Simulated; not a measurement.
**BeF+ (triplet): inputs that go wrong at distance F1–Be2 = 1.683 Å**

2 inputs are run for BeF+ (triplet) as typed; the log has to tell whether the result can be used and what must change.

Program: an electronic-structure code, Gaussian basis. Level of theory: the settings change from run to run. These are calculated values, not measurements.

21 further runs of the same task are left out: 12 for a known fault of the program, 8 that didn't finish, 1 set aside as unsound or not needed.

## 1. The system

The geometry derives from a PBE0/def2-TZVP stationary point (not a proven minimum). One bond is set to the value named and the two fragments are kept rigid.

2 atoms, charge 1, spin multiplicity 3.

Atoms are counted from 1 here; the program's logs count them from 0.

Bond lengths: F1–Be2 1.683 Å.

## 2. Try 1

The input, in.yaml:

```yaml
crystal:
  periodic: [false, false, false]
  atoms:
    - {symbol: F, position_ang: [0.000000, 0.000000, 0.000000]}
    - {symbol: Be, position_ang: [0.000000, 0.000000, 1.683000]}
basis:
  gaussian: {orbitals: def2-SVPD}
total_charge: 1
magnetization: {spin_polarized: false, initial_magnetization: 2}
correlation: {active_space: {ras: {orbitals: [5, 2, 28], electrons: 9, max_holes: 2, max_particles: 2}, fixed_orbitals: true}}
accuracy: high
```

On the command line:

```
> dft run in.yaml --threads 1 --pin off --events-out ev --progress --plain --max-ram 2393MiB
```

The program printed:

```text
Functional definition: HF
  name "HF"
  cite "Fock, Z. Phys. 61, 126 (1930) doi:10.1007/BF01340294"
  parent pbe
  exchange = exact_x
  correlation = 0
659 factors; integrals over basis functions are off by at most 2.8e-9 eV
mean field evaluation 1: about -3087.6708 eV, gradient 3.0e1 eV
mean field evaluation 2: about -3087.6698 eV, gradient 3.0e1 eV
mean field evaluation 4: about -3089.7890 eV, gradient 1.5e0 eV
mean field evaluation 8: about -3089.8219 eV, gradient 9.5e-2 eV
mean field evaluation 16: about -3089.8220 eV, gradient 8.8e-2 eV
mean field evaluation 32: about -3089.8220 eV, gradient 2.8e-8 eV
mean field -3089.82196943 eV, -113.5488630201 hartree, gradient 2.8e-8 eV, S^2 2.000000; 4 other end points of the search recorded, 0 dependent functions left out
reference -3089.82196943 eV, -113.5488630201 hartree; 7, 5 occupied and 28, 30 virtual orbitals, 659 factors
Error: 9 electrons in 35 orbitals form no window around the highest filled level of the reference
```

It took 0.91 s on 1 thread of Intel Xeon at 2.50GHz, shared host.

**Diagnosis.** The run stopped with an error. The electron count of the restricted space is wrong. To mend it, count the correlated electrons again.

## 3. Try 2

The input, in.yaml:

```yaml
crystal:
  periodic: [false, false, false]
  atoms:
    - {symbol: F, position_ang: [0.000000, 0.000000, 0.000000]}
    - {symbol: Be, position_ang: [0.000000, 0.000000, 1.683000]}
basis:
  gaussian: {orbitals: x2c-TZVPPall}
total_charge: 1
magnetization: {spin_polarized: false, initial_magnetization: 2}
correlation: {method: fic_mrcisd_q, electrons: valence, active_space: {window: {electrons: 2, orbitals: 1}}}
accuracy: high
```

Same command.

The program printed:

```text
Functional definition: HF
  name "HF"
  cite "Fock, Z. Phys. 61, 126 (1930) doi:10.1007/BF01340294"
  parent pbe
  exchange = exact_x
  correlation = 0
716 factors; integrals over basis functions are off by at most 3.8e-9 eV
mean field evaluation 1: about -3093.8334 eV, gradient 3.4e1 eV
mean field evaluation 2: about -3093.8362 eV, gradient 3.4e1 eV
mean field evaluation 4: about -3096.0013 eV, gradient 1.7e0 eV
mean field evaluation 8: about -3096.0350 eV, gradient 1.3e-1 eV
mean field evaluation 16: about -3096.0351 eV, gradient 1.7e-1 eV
mean field evaluation 32: about -3096.0351 eV, gradient 1.8e-1 eV
mean field -3096.03520535 eV, -113.7771952284 hartree, gradient 4.7e-8 eV, S^2 2.000000; 4 other end points of the search recorded, 0 dependent functions left out
reference -3096.03520535 eV, -113.7771952284 hartree; 7, 5 occupied and 43, 45 virtual orbitals, 716 factors
Error: 2 electrons in 1 orbitals form no window around the highest filled level of the reference
```

It took 1.4 s on 1 thread of Intel Xeon at 2.50GHz, shared host.

Diagnosis: The run stopped with an error. The active window can't be built from these electrons and orbitals. Cure: choose counts that fit the spin, the electrons and the basis.

## 4. Summary

```
try                       level                ended                                                               cause    time
  1              CISD/def2-SVPD  stopped by an error                 the electron count of the restricted space is wrong  0.91 s
  2  MRCISD+Q(2,1)/x2c-TZVPPall  stopped by an error  the active window can't be built from these electrons and orbitals   1.4 s
```

2 stopped by an error.
